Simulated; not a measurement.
**Si: interstitial B**

What does interstitial B do to the electrons of Si (I4/mmm host)? The defect is relaxed in a supercell and its densities are compared with the perfect crystal's.

Method: DFT PBE, scalar-relativistic, plane waves, PAW.

## (1) The structure to begin with

It takes space group I4/mmm (No. 139, tetragonal). The conventional cell has a = 6.651 Å, b = 6.651 Å, c = 3.845 Å, α = 90.00°, β = 90.00°, γ = 90.00°. Si (site symmetry m2m) is surrounded by 4 Si at 2.34 to 2.38 Å.

Structure file:

```
Si
1.0
     6.65089    6.65089    3.84477
    -9.97633    3.32544    1.92239
     3.32544   -9.97633    9.61193
Si
64
Direct
  0.13410 0.95530 0.95530
  0.38410 0.70530 0.70530
  0.13410 0.70530 0.20530
  0.63410 0.45530 0.45530
  0.88410 0.20530 0.20530
  0.38410 0.45530 0.95530
  0.63410 0.20530 0.70530
  0.13410 0.45530 0.45530
  0.38410 0.20530 0.20530
  0.13410 0.20530 0.70530
  0.88410 0.95530 0.45530
  0.63410 0.95530 0.95530
  0.88410 0.70530 0.70530
  0.38410 0.95530 0.45530
  0.63410 0.70530 0.20530
  0.88410 0.45530 0.95530
  0.11590 0.54470 0.04470
  0.36590 0.29470 0.79470
  0.61590 0.04470 0.54470
  0.11590 0.29470 0.29470
  0.36590 0.04470 0.04470
  0.11590 0.04470 0.54470
  0.86590 0.79470 0.29470
  0.61590 0.79470 0.79470
  0.86590 0.54470 0.54470
  0.36590 0.79470 0.29470
  0.61590 0.54470 0.04470
  0.11590 0.79470 0.79470
  0.36590 0.54470 0.54470
  0.86590 0.29470 0.79470
  0.61590 0.29470 0.29470
  0.86590 0.04470 0.04470
  0.04470 0.13410 0.95530
  0.29470 0.88410 0.70530
  0.54470 0.63410 0.45530
  0.04470 0.88410 0.20530
  0.29470 0.63410 0.95530
  0.04470 0.63410 0.45530
  0.79470 0.38410 0.20530
  0.54470 0.38410 0.70530
  0.79470 0.13410 0.45530
  0.29470 0.38410 0.20530
  0.54470 0.13410 0.95530
  0.04470 0.38410 0.70530
  0.29470 0.13410 0.45530
  0.79470 0.88410 0.70530
  0.54470 0.88410 0.20530
  0.79470 0.63410 0.95530
  0.20530 0.61590 0.79470
  0.45530 0.36590 0.54470
  0.70530 0.11590 0.29470
  0.20530 0.36590 0.04470
  0.45530 0.11590 0.79470
  0.20530 0.11590 0.29470
  0.95530 0.86590 0.04470
  0.70530 0.86590 0.54470
  0.95530 0.61590 0.29470
  0.45530 0.86590 0.04470
  0.70530 0.61590 0.79470
  0.20530 0.86590 0.54470
  0.45530 0.61590 0.29470
  0.95530 0.36590 0.54470
  0.70530 0.36590 0.04470
  0.95530 0.11590 0.79470
```

The runs take a perfect supercell of 64 atoms; the defect goes to fractional position (0.500, 0.917, 0.667).

## (2) The perfect supercell

Contents of input.yaml:

```yaml
crystal:
  lattice:
    - [6.650888, 6.650889, 3.844771]
    - [-9.976333, 3.325444, 1.922386]
    - [3.325444, -9.976333, 9.611928]
  atoms:
    - { symbol: Si, position: [0.134101, 0.9553, 0.9553] }
    - { symbol: Si, position: [0.384101, 0.7053, 0.7053] }
    - { symbol: Si, position: [0.134101, 0.7053, 0.2053] }
    - { symbol: Si, position: [0.634101, 0.4553, 0.4553] }
    - { symbol: Si, position: [0.884101, 0.2053, 0.2053] }
    - { symbol: Si, position: [0.384101, 0.4553, 0.9553] }
    - { symbol: Si, position: [0.634101, 0.2053, 0.7053] }
    - { symbol: Si, position: [0.134101, 0.4553, 0.4553] }
    - { symbol: Si, position: [0.384101, 0.2053, 0.2053] }
    - { symbol: Si, position: [0.134101, 0.2053, 0.7053] }
    - { symbol: Si, position: [0.884101, 0.9553, 0.4553] }
    - { symbol: Si, position: [0.634101, 0.9553, 0.9553] }
    - { symbol: Si, position: [0.884101, 0.7053, 0.7053] }
    - { symbol: Si, position: [0.384101, 0.9553, 0.4553] }
    - { symbol: Si, position: [0.634101, 0.7053, 0.2053] }
    - { symbol: Si, position: [0.884101, 0.4553, 0.9553] }
    - { symbol: Si, position: [0.115899, 0.5447, 0.0447] }
    - { symbol: Si, position: [0.365899, 0.2947, 0.7947] }
    - { symbol: Si, position: [0.615899, 0.0447, 0.5447] }
    - { symbol: Si, position: [0.115899, 0.2947, 0.2947] }
    - { symbol: Si, position: [0.365899, 0.0447, 0.0447] }
    - { symbol: Si, position: [0.115899, 0.0447, 0.5447] }
    - { symbol: Si, position: [0.865899, 0.7947, 0.2947] }
    - { symbol: Si, position: [0.615899, 0.7947, 0.7947] }
    - { symbol: Si, position: [0.865899, 0.5447, 0.5447] }
    - { symbol: Si, position: [0.365899, 0.7947, 0.2947] }
    - { symbol: Si, position: [0.615899, 0.5447, 0.0447] }
    - { symbol: Si, position: [0.115899, 0.7947, 0.7947] }
    - { symbol: Si, position: [0.365899, 0.5447, 0.5447] }
    - { symbol: Si, position: [0.865899, 0.2947, 0.7947] }
    - { symbol: Si, position: [0.615899, 0.2947, 0.2947] }
    - { symbol: Si, position: [0.865899, 0.0447, 0.0447] }
    - { symbol: Si, position: [0.0447, 0.134101, 0.9553] }
    - { symbol: Si, position: [0.2947, 0.884101, 0.7053] }
    - { symbol: Si, position: [0.5447, 0.634101, 0.4553] }
    - { symbol: Si, position: [0.0447, 0.884101, 0.2053] }
    - { symbol: Si, position: [0.2947, 0.634101, 0.9553] }
    - { symbol: Si, position: [0.0447, 0.634101, 0.4553] }
    - { symbol: Si, position: [0.7947, 0.384101, 0.2053] }
    - { symbol: Si, position: [0.5447, 0.384101, 0.7053] }
    - { symbol: Si, position: [0.7947, 0.134101, 0.4553] }
    - { symbol: Si, position: [0.2947, 0.384101, 0.2053] }
    - { symbol: Si, position: [0.5447, 0.134101, 0.9553] }
    - { symbol: Si, position: [0.0447, 0.384101, 0.7053] }
    - { symbol: Si, position: [0.2947, 0.134101, 0.4553] }
    - { symbol: Si, position: [0.7947, 0.884101, 0.7053] }
    - { symbol: Si, position: [0.5447, 0.884101, 0.2053] }
    - { symbol: Si, position: [0.7947, 0.634101, 0.9553] }
    - { symbol: Si, position: [0.2053, 0.615899, 0.7947] }
    - { symbol: Si, position: [0.4553, 0.365899, 0.5447] }
    - { symbol: Si, position: [0.7053, 0.115899, 0.2947] }
    - { symbol: Si, position: [0.2053, 0.365899, 0.0447] }
    - { symbol: Si, position: [0.4553, 0.115899, 0.7947] }
    - { symbol: Si, position: [0.2053, 0.115899, 0.2947] }
    - { symbol: Si, position: [0.9553, 0.865899, 0.0447] }
    - { symbol: Si, position: [0.7053, 0.865899, 0.5447] }
    - { symbol: Si, position: [0.9553, 0.615899, 0.2947] }
    - { symbol: Si, position: [0.4553, 0.865899, 0.0447] }
    - { symbol: Si, position: [0.7053, 0.615899, 0.7947] }
    - { symbol: Si, position: [0.2053, 0.865899, 0.5447] }
    - { symbol: Si, position: [0.4553, 0.615899, 0.2947] }
    - { symbol: Si, position: [0.9553, 0.365899, 0.5447] }
    - { symbol: Si, position: [0.7053, 0.365899, 0.0447] }
    - { symbol: Si, position: [0.9553, 0.115899, 0.7947] }
basis:
  ecutwfc: 420
  fft_grid_basis: typed
kpoints:
  mp_grid: { grid: [1, 1, 1] }
hamiltonian:
  xc: pbe
  pseudopotentials: { kind: paw }
scf:
  occupations: { method: gaussian, width: 0.05 }
output:
  forces: true
  stress: false
  eigenvalues: true
  bader: false
  write_density: true
  volumetric_format: npy
```

Launch:

```sh
> dft run input.yaml --threads 4 --pin off --max-ram 10240MiB --backend cpu --events-out ev --progress --plain --runs-dir out
```

Output, shortened:

```text
Warning: RAYON_NUM_THREADS=4 ignored (pool sized by the plan → 4); use --threads N
[...]
Pseudopotentials: kind: paw
Pseudopotential: Si, paw, valence charge 4, recommended cutoff 420 eV (normal), Si.paw
Functional definition: PBE
[...]
Crystal: 64 atoms, lattice volume = 1360.567 Å³
Basis set: ecut = 420 eV, 26559 PW (Γ), exchange–correlation on 144×144×192 points (8 copies of the dense FFT grid, shifted against one another)
Bands: 192, of which v1, the nominal top of the filled ones, is band 128 counted from 1 (127 counted from 0)
Symmetry: 32 space group operations
Space group: I4/mmm (ITA 139), of the structure as read, at distance tolerance 1.1e-4 Å
k-points: 1
[...]
SCF iter   7: F=-40683.905815 eV  HF=-40683.905815 eV  |F-HF|=8.58e-9  |Δ(HF+E_count)|=   1.15e-7  Δρ=7.70e-7  dr2=1.49e-8  ethr=3.91e-11  ⟨swp⟩=11.0  Hψ=652  notcnv=0
[...]
SCF converged after 7 iterations
Free energy (F): -40683.905815 eV
[...]
E sigma→0 (E₀):  -40683.905815 eV
Fermi energy:    5.932185 eV
[...]
--- Forces (eV/Å), atoms counted from 1 ---
  atom   1  Si     0.01428830     0.00999230    -0.23349953
  atom   2  Si     0.01428830     0.00999230    -0.23349953
  atom   3  Si     0.01428830     0.00999230    -0.23349953
  atom   4  Si     0.01428830     0.00999230    -0.23349953
  atom   5  Si     0.01428830     0.00999230    -0.23349953
  atom   6  Si     0.01428830     0.00999230    -0.23349953
  atom   7  Si     0.01428830     0.00999230    -0.23349953
  atom   8  Si     0.01428830     0.00999230    -0.23349953
[...]
--- Band table (eV) ---
[...]
```

Wall time 4.8 s (4 threads of Arm Neoverse V1, shared host); peak memory 1.1 GiB.

## (3) Relaxing the defect cell

Atoms within 3.2 Å of the site are nudged at random by about 0.03 Å, and the nearest get small starting moments, so that symmetry and spin can break.

input.yaml: that of step 2 with these lines changed.

```diff
@@ -7,3 +7,3 @@
     - { symbol: Si, position: [0.134101, 0.9553, 0.9553] }
-    - { symbol: Si, position: [0.384101, 0.7053, 0.7053] }
+    - { symbol: Si, position: [0.3818185749, 0.7086498822, 0.7073609414], spin: 0.5 }
     - { symbol: Si, position: [0.134101, 0.7053, 0.2053] }
@@ -12,3 +12,3 @@
     - { symbol: Si, position: [0.384101, 0.4553, 0.9553] }
-    - { symbol: Si, position: [0.634101, 0.2053, 0.7053] }
+    - { symbol: Si, position: [0.6284158762, 0.2004570435, 0.7046131144] }
     - { symbol: Si, position: [0.134101, 0.4553, 0.4553] }
@@ -24,3 +24,3 @@
     - { symbol: Si, position: [0.365899, 0.2947, 0.7947] }
-    - { symbol: Si, position: [0.615899, 0.0447, 0.5447] }
+    - { symbol: Si, position: [0.6200000407, 0.0425620179, 0.5470016282] }
     - { symbol: Si, position: [0.115899, 0.2947, 0.2947] }
@@ -29,3 +29,3 @@
     - { symbol: Si, position: [0.865899, 0.7947, 0.2947] }
-    - { symbol: Si, position: [0.615899, 0.7947, 0.7947] }
+    - { symbol: Si, position: [0.6091903173, 0.7929739777, 0.7923748011] }
     - { symbol: Si, position: [0.865899, 0.5447, 0.5447] }
@@ -39,3 +39,3 @@
     - { symbol: Si, position: [0.0447, 0.134101, 0.9553] }
-    - { symbol: Si, position: [0.2947, 0.884101, 0.7053] }
+    - { symbol: Si, position: [0.2902462687, 0.8820684799, 0.7048558539], spin: 0.5 }
     - { symbol: Si, position: [0.5447, 0.634101, 0.4553] }
@@ -51,3 +51,3 @@
     - { symbol: Si, position: [0.2947, 0.134101, 0.4553] }
-    - { symbol: Si, position: [0.7947, 0.884101, 0.7053] }
+    - { symbol: Si, position: [0.7949378587, 0.88057614, 0.7044932273] }
     - { symbol: Si, position: [0.5447, 0.884101, 0.2053] }
@@ -58,6 +58,6 @@
     - { symbol: Si, position: [0.2053, 0.365899, 0.0447] }
-    - { symbol: Si, position: [0.4553, 0.115899, 0.7947] }
+    - { symbol: Si, position: [0.4536681467, 0.1181354736, 0.7978847695], spin: 0.5 }
     - { symbol: Si, position: [0.2053, 0.115899, 0.2947] }
     - { symbol: Si, position: [0.9553, 0.865899, 0.0447] }
-    - { symbol: Si, position: [0.7053, 0.865899, 0.5447] }
+    - { symbol: Si, position: [0.7076746287, 0.866926171, 0.5479822799] }
     - { symbol: Si, position: [0.9553, 0.615899, 0.2947] }
@@ -65,3 +65,3 @@
     - { symbol: Si, position: [0.7053, 0.615899, 0.7947] }
-    - { symbol: Si, position: [0.2053, 0.865899, 0.5447] }
+    - { symbol: Si, position: [0.2089812452, 0.8663446305, 0.5438975375] }
     - { symbol: Si, position: [0.4553, 0.615899, 0.2947] }
@@ -70,2 +70,5 @@
     - { symbol: Si, position: [0.9553, 0.115899, 0.7947] }
+    - { symbol: B, position: [0.5036582975, 0.9200107106, 0.6661526556], spin: 0.5 }
+magnetization:
+  spin_polarized: true
 basis:
@@ -83,5 +86,10 @@
   stress: false
-  eigenvalues: true
+  eigenvalues: false
   bader: false
-  write_density: true
+  write_density: false
   volumetric_format: npy
+  populations: true
+relax:
+  adjacent_minimum: "off"
+  max_steps: 30
+  f_tol: 0.05
```

Launch:

```sh
> dft run input.yaml --threads 4 --pin off --max-ram 10240MiB --backend cpu --events-out ev --progress --plain --runs-dir out
```

Output, shortened:

```text
settings of this run that can trade accuracy for cost: output.eigenvalues: false. Do not mix this run's numbers with those of runs without the same settings; the input reference describes each key
Warning: RAYON_NUM_THREADS=4 ignored (pool sized by the plan → 4); use --threads N
[...]
Pseudopotentials: kind: paw
Pseudopotential: Si, paw, valence charge 4, recommended cutoff 420 eV (normal), Si.paw
[...]
    56     Si      3.9549     0.0043
    57     Si      3.9581     0.0025
    58     Si      3.9632     0.0135
    59     Si      3.9660     0.0350
    60     Si      3.9643     0.0025
    61     Si      3.9632    -0.0007
    62     Si      3.9634     0.0053
    63     Si      3.9592    -0.0010
    64      B      3.6474     0.5481
  spilling = 0.010813 (of n_electrons = 259.000000)
settings of this run that can trade accuracy for cost: output.eigenvalues: false. Do not mix this run's numbers with those of runs without the same settings; the input reference describes each key
```

Run time: 2 min. Hardware: 4 threads of Arm Neoverse V1, shared host; peak memory 1.8 GiB.

```csv
step,energy from step 1 (eV),largest force component (eV/Å)
1,0.000,0.837
2,-0.417,0.587
3,-0.584,0.425
4,-0.780,0.433
5,-0.921,0.496
6,-1.086,0.256
7,-1.111,0.446
8,-1.127,0.172
9,-1.141,0.075
10,-1.141,0.047
```

(Continued in part 2 of 4.)
